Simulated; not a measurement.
# BiH3Pb: from a guess to a relaxed structure, part 2 of 2

The task: take a trial cell of BiH3Pb to zero force and stress.

DFT PBE, scalar-relativistic, plane waves, PAW.

### 5 Relaxing again on a mesh for the new cell

File input.yaml:

```yaml
crystal:
  lattice:
    - [4.3462182658, 0.0, 0.0]
    - [0.0, 4.3462182658, 0.0]
    - [0.0, 0.0, 4.3462182658]
  atoms:
    - { symbol: Bi, position: [0.5, 0.5, 0.5] }
    - { symbol: H, position: [0.5, 0.0, 0.5] }
    - { symbol: H, position: [0.5, 0.5, 0.0] }
    - { symbol: H, position: [0.0, 0.5, 0.5] }
    - { symbol: Pb, position: [0.0, 0.0, 0.0] }
basis:
  ecutwfc: 420
kpoints:
  mp_grid: { grid: [10, 10, 10] }
hamiltonian:
  xc: pbe
scf:
  occupations: { method: gaussian, width: 0.1 }
output:
  forces: true
  stress: true
  eigenvalues: true
  write_density: true
  write_potential: true
  elf: true
  volumetric_format: npy
relax:
  adjacent_minimum: "off"
  f_tol: 0.01
  max_steps: 80
  cell: { stress_tol: 0.05 }
```

Command:

```
$ dft run input.yaml --threads 1 --pin off --max-ram 2048MiB --backend cpu --events-out ev --progress --plain --runs-dir out
```

Standard output:

```text
Warning: RAYON_NUM_THREADS=1 ignored (pool sized by the plan → 1); use --threads N
Engine: dft, aarch64-unknown-linux-gnu
Pseudopotentials: kind: paw
Pseudopotential: Bi, paw, valence charge 15, recommended cutoff 420 eV (normal), Bi.paw
Pseudopotential: H, paw, valence charge 1, recommended cutoff 420 eV (normal), H.paw
Pseudopotential: Pb, paw, valence charge 14, recommended cutoff 420 eV (normal), Pb.paw
Functional definition: PBE
  parameter kappa = 0.804
  parameter beta = 0.06672455060314922
  exchange = pbe_x(kappa = kappa, mu = beta*pi^2/3)
  correlation = pbe_c(beta = beta)
Crystal: 5 atoms, lattice volume = 82.098 Å³
Basis set: ecut = 420 eV, 1575 PW (Γ), exchange–correlation on 60×60×60 points (8 copies of the dense FFT grid, shifted against one another)
Bands: 21, of which v1, the nominal top of the filled ones, is band 16 counted from 1 (15 counted from 0)
Symmetry: 48 space group operations
Space group: Pm-3m (ITA 221), of the structure as read, at distance tolerance 4.3e-5 Å
k-points: 56 of 1000
Non-local potential: Bi, projectors of the file, l = 0: 2, l = 1: 2, l = 2: 2, l = 3: 2
Non-local potential: H, projectors of the file, l = 0: 2, l = 1: 1
Non-local potential: Pb, projectors of the file, l = 0: 2, l = 1: 2, l = 2: 2, l = 3: 2
PAW form: soft (Blöchl's): semilocal exchange-correlation on the pseudo side does not see the compensation charge
PAW one-centre angular grid: Bi, 590 points (default); XC on 64 Gauss nodes
PAW one-centre angular grid: H, 110 points (default); XC on 64 Gauss nodes
PAW one-centre angular grid: Pb, 590 points (default); XC on 64 Gauss nodes
Initial density: superposition of atomic densities (neutral atoms: chi_scale 0, normalization atom), corrected by the library's trained network
Initial wavefunctions: pseudopotential atomic-orbital guess
Functional: x = pbe(κ = 0.804, μ = 0.2195149727645171), c = pbe(β = 0.06672455060314922)
SCF iter   1: F=—  HF=-24347.333680 eV  |F-HF|=—  |Δ(HF+E_count)|=         —  Δρ=6.66e-3  dr2=3.87e-2  ethr=1.77e-3  ⟨swp⟩=6.2  Hψ=5905  notcnv=0
preconditioner: auto → Kerker (q_TF=auto, 2.332 Å⁻¹)  [metal: Δε(μ)=0.006 eV  Ē_g=17.578 eV  σ=0.100 eV  W_gap=0.04  n_scr=18 (ndim 8)  ℏωp=23.2 eV  f_vac=0.000  D(μ)=2.01/eV (n_scr^D=18)]
SCF iter   2: F=—  HF=-24347.323408 eV  |F-HF|=—  |Δ(HF+E_count)|=   1.03e-2  Δρ=3.20e-3  dr2=1.05e-2  ethr=1.21e-4  ⟨swp⟩=1.0  Hψ=1624  notcnv=0
SCF iter   3: F=—  HF=-24347.320476 eV  |F-HF|=—  |Δ(HF+E_count)|=   2.93e-3  Δρ=5.15e-4  dr2=2.09e-4  ethr=3.30e-5  ⟨swp⟩=2.0  Hψ=1351  notcnv=0
SCF iter   4: F=—  HF=-24347.320500 eV  |F-HF|=—  |Δ(HF+E_count)|=   2.43e-5  Δρ=2.13e-4  dr2=4.02e-5  ethr=6.54e-7  ⟨swp⟩=2.4  Hψ=2058  notcnv=0
SCF iter   5: F=—  HF=-24347.320467 eV  |F-HF|=—  |Δ(HF+E_count)|=   3.32e-5  Δρ=6.84e-5  dr2=2.83e-6  ethr=1.26e-7  ⟨swp⟩=2.0  Hψ=1450  notcnv=0
SCF iter   6: F=—  HF=-24347.320467 eV  |F-HF|=—  |Δ(HF+E_count)|=   1.33e-7  Δρ=1.04e-5  dr2=1.12e-7  ethr=8.86e-9  ⟨swp⟩=2.0  Hψ=2063  notcnv=0
SCF iter   7: F=-24347.320467 eV  HF=-24347.320467 eV  |F-HF|=8.81e-9  |Δ(HF+E_count)|=   7.70e-8  Δρ=4.10e-6  dr2=1.35e-8  ethr=3.13e-10  ⟨swp⟩=11.6  Hψ=8752  notcnv=0
SCF 1 converged in 7 iterations: F = -24347.320467 eV  dr2 = 1.35e-8
relax step   1: F+E_penalty+E_count = -24347.32046675 eV  Δ(F+E_penalty+E_count) = +0.000e0 eV  max|allowed force component| = 5.396e-29 eV/Å  Δτ_max = 0.0000 Å  P = +0.152 GPa  Ω = 82.098 Å³  (7 SCF iters, dr2 threshold 1.00e-7 eV, accepted)
Crystal: 5 atoms, lattice volume = 82.550 Å³
Initial density: handed on by an earlier stage of this run
Initial wavefunctions: those handed on with the density
iter 1 solved again at ethr=2.20e-7 eV; its pass at ethr=3.10e-3 eV (dr2=7.04e-5 eV) is discarded
SCF iter   1: F=—  HF=-24347.320377 eV  |F-HF|=—  |Δ(HF+E_count)|=         —  Δρ=2.36e-4  dr2=5.70e-5  ethr=2.20e-7  ⟨swp⟩=3.0  Hψ=6799  notcnv=0
preconditioner: auto → Kerker (q_TF=auto, 2.330 Å⁻¹)  [metal: Δε(μ)=0.037 eV  Ē_g=13.799 eV  σ=0.100 eV  W_gap=0.21  n_scr=18 (ndim 8)  ℏωp=19.2 eV  f_vac=0.000  D(μ)=2.02/eV (n_scr^D=18)]
SCF iter   2: F=—  HF=-24347.320306 eV  |F-HF|=—  |Δ(HF+E_count)|=   7.02e-5  Δρ=1.18e-4  dr2=1.62e-5  ethr=1.78e-7  ⟨swp⟩=1.0  Hψ=1176  notcnv=0
SCF iter   3: F=—  HF=-24347.320302 eV  |F-HF|=—  |Δ(HF+E_count)|=   4.15e-6  Δρ=1.68e-5  dr2=2.37e-7  ethr=5.07e-8  ⟨swp⟩=2.0  Hψ=1346  notcnv=0
SCF iter   4: F=-24347.320302 eV  HF=-24347.320302 eV  |F-HF|=5.14e-9  |Δ(HF+E_count)|=   9.82e-8  Δρ=3.48e-6  dr2=1.43e-8  ethr=1.80e-10  ⟨swp⟩=11.0  Hψ=8910  notcnv=0
SCF 2 converged in 4 iterations: F = -24347.320302 eV  dr2 = 1.43e-8
relax step   2: F+E_penalty+E_count = -24347.32030231 eV  Δ(F+E_penalty+E_count) = +1.644e-4 eV  max|allowed force component| = 3.337e-29 eV/Å  Δτ_max = 0.0000 Å  P = -0.084 GPa  Ω = 82.550 Å³  energy of the carried Pulay correction = -2.596e-4 eV  (4 SCF iters, dr2 threshold 5.77e-8 eV, accepted)
Crystal: 5 atoms, lattice volume = 82.389 Å³
iter 1 solved again at ethr=2.73e-8 eV; its pass at ethr=3.10e-3 eV (dr2=8.73e-6 eV) is discarded
SCF iter   1: F=—  HF=-24347.320483 eV  |F-HF|=—  |Δ(HF+E_count)|=         —  Δρ=8.39e-5  dr2=7.02e-6  ethr=2.73e-8  ⟨swp⟩=3.0  Hψ=6793  notcnv=0
preconditioner: auto → Kerker (q_TF=auto, 2.330 Å⁻¹)  [metal: Δε(μ)=0.040 eV  Ē_g=13.803 eV  σ=0.100 eV  W_gap=0.22  n_scr=18 (ndim 8)  ℏωp=19.2 eV  f_vac=0.000  D(μ)=2.02/eV (n_scr^D=18)]
SCF iter   2: F=—  HF=-24347.320437 eV  |F-HF|=—  |Δ(HF+E_count)|=   4.59e-5  Δρ=4.11e-5  dr2=1.93e-6  ethr=2.19e-8  ⟨swp⟩=1.0  Hψ=1176  notcnv=0
SCF iter   3: F=—  HF=-24347.320437 eV  |F-HF|=—  |Δ(HF+E_count)|=   5.23e-7  Δρ=5.36e-6  dr2=2.26e-8  ethr=6.04e-9  ⟨swp⟩=2.0  Hψ=1339  notcnv=0
SCF iter   4: F=-24347.320437 eV  HF=-24347.320437 eV  |F-HF|=3.78e-10  |Δ(HF+E_count)|=   8.11e-9  Δρ=1.15e-6  dr2=1.20e-9  ethr=5.45e-11  ⟨swp⟩=9.2  Hψ=7609  notcnv=0
SCF 3 converged in 4 iterations: F = -24347.320437 eV  dr2 = 1.20e-9
relax step   3: F+E_penalty+E_count = -24347.32043671 eV  Δ(F+E_penalty+E_count) = -1.344e-4 eV  max|allowed force component| = 6.058e-29 eV/Å  Δτ_max = 0.0000 Å  P = -0.000 GPa  Ω = 82.389 Å³  energy of the carried Pulay correction = -1.673e-4 eV  (4 SCF iters, dr2 threshold 1.74e-8 eV, accepted)
Initial wavefunctions: pseudopotential atomic-orbital guess (no wavefunctions were taken with the density)
iter 1 solved again at ethr=2.32e-7 eV; its pass at ethr=3.10e-3 eV (dr2=7.42e-5 eV) is discarded
SCF iter   1: F=—  HF=-24347.320615 eV  |F-HF|=—  |Δ(HF+E_count)|=         —  Δρ=3.56e-5  dr2=2.71e-8  ethr=2.32e-7  ⟨swp⟩=3.4  Hψ=9247  notcnv=0
eigensolver tolerance schedule: the retry pair's looser diagonalisation over-reported the residual by 2739.86 of it (diagonalisation noise at 0.26 of the residual, at the tolerance the schedule requests for it); recorded, not acted on — ethr = c·dr2/N_el stays at c = 1.0e-1
preconditioner: auto → Kerker (q_TF=auto, 2.330 Å⁻¹)  [metal: Δε(μ)=0.039 eV  Ē_g=13.804 eV  σ=0.100 eV  W_gap=0.22  n_scr=18 (ndim 8)  ℏωp=19.2 eV  f_vac=0.000  D(μ)=2.02/eV (n_scr^D=18)]
SCF iter   2: F=—  HF=-24347.320577 eV  |F-HF|=—  |Δ(HF+E_count)|=   3.77e-5  Δρ=1.80e-5  dr2=7.12e-9  ethr=8.46e-11  ⟨swp⟩=2.8  Hψ=2517  notcnv=0
SCF iter   3: F=—  HF=-24347.320580 eV  |F-HF|=—  |Δ(HF+E_count)|=   2.96e-6  Δρ=5.89e-7  dr2=1.41e-10  ethr=2.22e-11  ⟨swp⟩=2.0  Hψ=1508  notcnv=0
SCF iter   4: F=-24347.320580 eV  HF=-24347.320580 eV  |F-HF|=6.18e-11  |Δ(HF+E_count)|=  9.97e-10  Δρ=2.22e-7  dr2=3.77e-11  ethr=1.00e-12  ⟨swp⟩=7.7  Hψ=6642  notcnv=0
SCF 4 converged in 4 iterations: F = -24347.320580 eV  dr2 = 3.77e-11
relax step   4: F+E_penalty+E_count = -24347.32058005 eV  Δ(F+E_penalty+E_count) = -1.433e-4 eV  max|allowed force component| = 1.009e-29 eV/Å  Δτ_max = 0.0000 Å  P = +0.000 GPa  Ω = 82.389 Å³  stress off target by 4.93e-4 GPa  SCF on the basis re-selected at this cell (its energy is not comparable with the rows above)  (4 SCF iters)
basis re-selected at this cell: Δ(F+E_penalty+E_count) = -1.433e-4 eV, ΔP = +0.001 GPa vs the last step (what re-selecting the basis moved, of the pressure what is left beyond the Pulay correction that the steps carried, after the strain that the cell walked since its last selection, with what the two solves' SCF thresholds leave and, on support functions, any second-order correction that the steps lacked; it is no measure of the basis error at this ecutwfc). This SCF's stress stands 4.93e-4 GPa from its target on what of the cell is left free (relax.cell.stress_tol is 5.00e-2 GPa) and its largest allowed force component is 1.01e-29 eV/Å (relax.f_tol is 1.00e-2 eV/Å): within both
SCF converged after 4 iterations
Free energy (F): -24347.320580 eV
Harris-Foulkes:  -24347.320580 eV  (|F-HF|=6.18e-11)
Internal energy: -24347.310478 eV  (E = F + TS)
E sigma→0 (E₀):  -24347.315529 eV
Entropy (-TS):   -0.010102 eV (-2.020 meV/atom)
Fermi energy:    8.597991 eV
--- Per-component energies (eV) ---
  E_band       = -201.234159
  E_kinetic    = 626.023853
  E_local      = -2733.790782  (includes V_loc(G=0)·N_el)
  E_nonlocal   = 914.724689
  E_hartree    = 960.647528
  E_xc         = -397.103292
  E_vxc        = -308.976646  (∫ρ·V_xc dr)
  E_paw        = -21068.949631  (= ΣΔE_a)
  E_vpaw       = -620.506433  (= ΣTr[D̂ρ^β])
  E_aug_tail   = -0.003670  (compensation charges beyond the density's cutoff)
  E_ewald      = -2648.859173
  E_smearing   = -0.010102  (= −TS)
  E_closure    = 0.000000  (closes the sum)
  Σ components = -24347.320580   (vs F -24347.320580, Δ=0.00e0)
--- Forces (eV/Å), atoms counted from 1 ---
  atom   1  Bi     0.00000000    -0.00000000     0.00000000
  atom   2  H     -0.00000000     0.00000000    -0.00000000
  atom   3  H      0.00000000    -0.00000000     0.00000000
  atom   4  H      0.00000000     0.00000000     0.00000000
  atom   5  Pb     0.00000000     0.00000000     0.00000000
  max |Σ_I F_I| component: 1.35e-29 eV/Å
--- Stress (GPa, compression-positive) ---
        0.000493      -0.000000       0.000000
       -0.000000       0.000493       0.000000
        0.000000       0.000000       0.000493
  P = ⅓ Tr σ = 0.0005 GPa (0.005 kbar)
--- Band table (eV; the first three rows and the last of 56) ---
  k-point 0: bands = ["-14.5809", "-14.5809", "-14.5270", "-14.5270", "-14.5270", "-9.0755", "-9.0755", "-9.0475", "-9.0475", "-9.0475", "-4.3384", "0.5327", "5.7862", "5.7862", "6.7493", "6.7493", "6.7493", "9.9946", "12.0918", "12.0918", "12.0918"]
  k-point 1: bands = ["-14.5808", "-14.5777", "-14.5274", "-14.5274", "-14.5270", "-9.0754", "-9.0727", "-9.0486", "-9.0486", "-9.0475", "-4.2766", "0.4517", "5.0409", "5.7997", "6.8297", "6.8297", "7.7103", "9.4510", "11.9070", "11.9070", "12.5003"]
  k-point 2: bands = ["-14.5807", "-14.5694", "-14.5285", "-14.5285", "-14.5268", "-9.0749", "-9.0653", "-9.0513", "-9.0513", "-9.0475", "-4.0984", "0.1878", "4.3017", "5.8363", "7.0649", "7.0649", "8.4108", "9.1460", "11.3964", "11.3964", "13.1493"]
  k-point 55: bands = ["-14.5356", "-14.5356", "-14.5356", "-14.5298", "-14.5298", "-9.0720", "-9.0720", "-9.0720", "-9.0273", "-9.0273", "-2.0912", "0.5045", "2.7662", "2.7662", "2.7662", "7.0186", "7.0186", "7.0186", "15.4026", "15.4026", "15.4026"]
--- Relaxed structure (3 steps of the walk, 3 accepted, 1 SCFs on fresh bases) ---
  F+E_penalty+E_count = -24347.32058005 eV   max|allowed force component| = 1.009e-29 eV/Å   (the final SCF, on the basis selected at the relaxed cell)
  cell:  # Å, volume = 82.3895 Å³
    - [4.351348893289483, 0.0, -6.419766481290787e-35]
    - [0.0, 4.351348893289483, -1.6049416203226965e-35]
    - [-1.925929944387236e-34, -1.6049416203226965e-35, 4.351348893289483]
  atoms:
    - { symbol: Bi, position: [0.5, 0.5, 0.5] }
    - { symbol: H, position: [0.5, 1.1078193883883056e-35, 0.5] }
    - { symbol: H, position: [0.5, 0.5, -1.5878744566724404e-35] }
    - { symbol: H, position: [-3.8404405463701394e-35, 0.5, 0.5] }
    - { symbol: Pb, position: [1.0930484631960584e-34, -1.8463656472963784e-35, 6.27764320078646e-36] }
```

Run time: 26 s. Hardware: 1 thread of Arm Neoverse V1, shared host; peak memory 0.4 GiB.

The steps of the relaxation:

```csv
step,energy from step 1 (eV/cell),largest force component (eV/Å),pressure (GPa),volume (Å³)
1,0.0000,0.0000,0.15,82.10
2,0.0002,0.0000,-0.08,82.55
3,0.0000,0.0000,0.00,82.39
4,-0.0001,0.0000,0.00,82.39
```

Step 1 is the start. Step 4 repeats the geometry before it on a plane-wave basis chosen anew for that cell, so its energy need not be comparable with the rows above.

|  | before | after | change |
| --- | --- | --- | --- |
| a (Å) | 4.346 | 4.351 | +0.1 % |
| b (Å) | 4.346 | 4.351 | +0.1 % |
| c (Å) | 4.346 | 4.351 | +0.1 % |
| volume (Å³/atom) | 16.42 | 16.48 | +0.4 % |
| shortest distance (Å) | 2.173 | 2.176 | +0.1 % |
| space group (0.01 Å) | Pm-3m | Pm-3m | same |

Forces and stress were held to the start's 48 operations: a distortion of lower symmetry was not tested.

Density in a lattice plane of the grid's cell (edges 4.35 and 4.35 Å, at 0.500 of the third edge), which holds Bi and H.

Ten even steps from '0' (0.04 e/Å³) to '9' (8.20 e/Å³):
```
000000000001110000000000
000000000000000000000000
000000000000000000000000
000000000000000000000000
000000000000000000000000
000000000011111000000000
000000000123332100000000
000000001356665310000000
110000012468886421000001
110000013579997531000001
110000012468886421000001
000000001356665310000000
000000000123332100000000
000000000011111000000000
000000000000000000000000
000000000000000000000000
000000000000000000000000
000000000000000000000000
000000000001110000000000
000000000001110000000000
```
Columns run along the first of these edges and rows up along the second, over one cell in 24 and 20 even steps from the bottom left corner. Atoms in the plane (fractional): Bi at (0.50, 0.50), H at (0.50, 1.00), H at (1.00, 0.50).

ELF in the same plane.

Ten even steps from '0' (0.07) to '9' (1.00):
```
000000147999999974100000
000000135789998753100000
000000123456665432100000
000000112333333321100000
221111122333333322111112
554222223333333332222245
887432233332223333223478
998643333310001333334689
999753333200000233335799
999853333101410133335899
999753333200000233335799
998643333310001333334689
887432233332223333223478
554222223333333332222245
221111122333333322111112
000000112333333321100000
000000123456665432100000
000000135789998753100000
000000147999999974100000
000000247999999974200000
```
Columns run along the first of these edges and rows up along the second, over one cell in 24 and 20 even steps from the bottom left corner. Atoms in the plane (fractional): Bi at (0.50, 0.50), H at (0.50, 1.00), H at (1.00, 0.50).

Both are smooth fields of the valence electrons: close to the nuclei they are not physical.

Maxima of ELF outside the ion cores: 1.00 at H.

### 6 Outcome

The summary covers parts 1 to 2. Changes of volume or cell count from the first structure of part 1.

```
                                                              quantity                                                                      value
                                symmetry at the end (tolerance 0.05 Å)                                                space group Pm-3m (No. 221)
                                                     conventional cell  a = 4.351 Å, b = 4.351 Å, c = 4.351 Å, α = 90.00°, β = 90.00°, γ = 90.00°
                                                                volume                                                              16.48 Å³/atom
energy over the elements (uncorrected; H, N, O, F and Cl as molecules)                                                              +0.65 eV/atom
                                                       gap on the mesh                                                               none (metal)
```

The space group Pm-3m (No. 221) is kept, and the volume per atom shrinks by 4.7 % from the first guess. With a positive formation energy it can't be a ground state. No finished test with a distortion of lower symmetry is shown, so the end may be a saddle point. Spin-orbit coupling is left out for Bi, Pb.
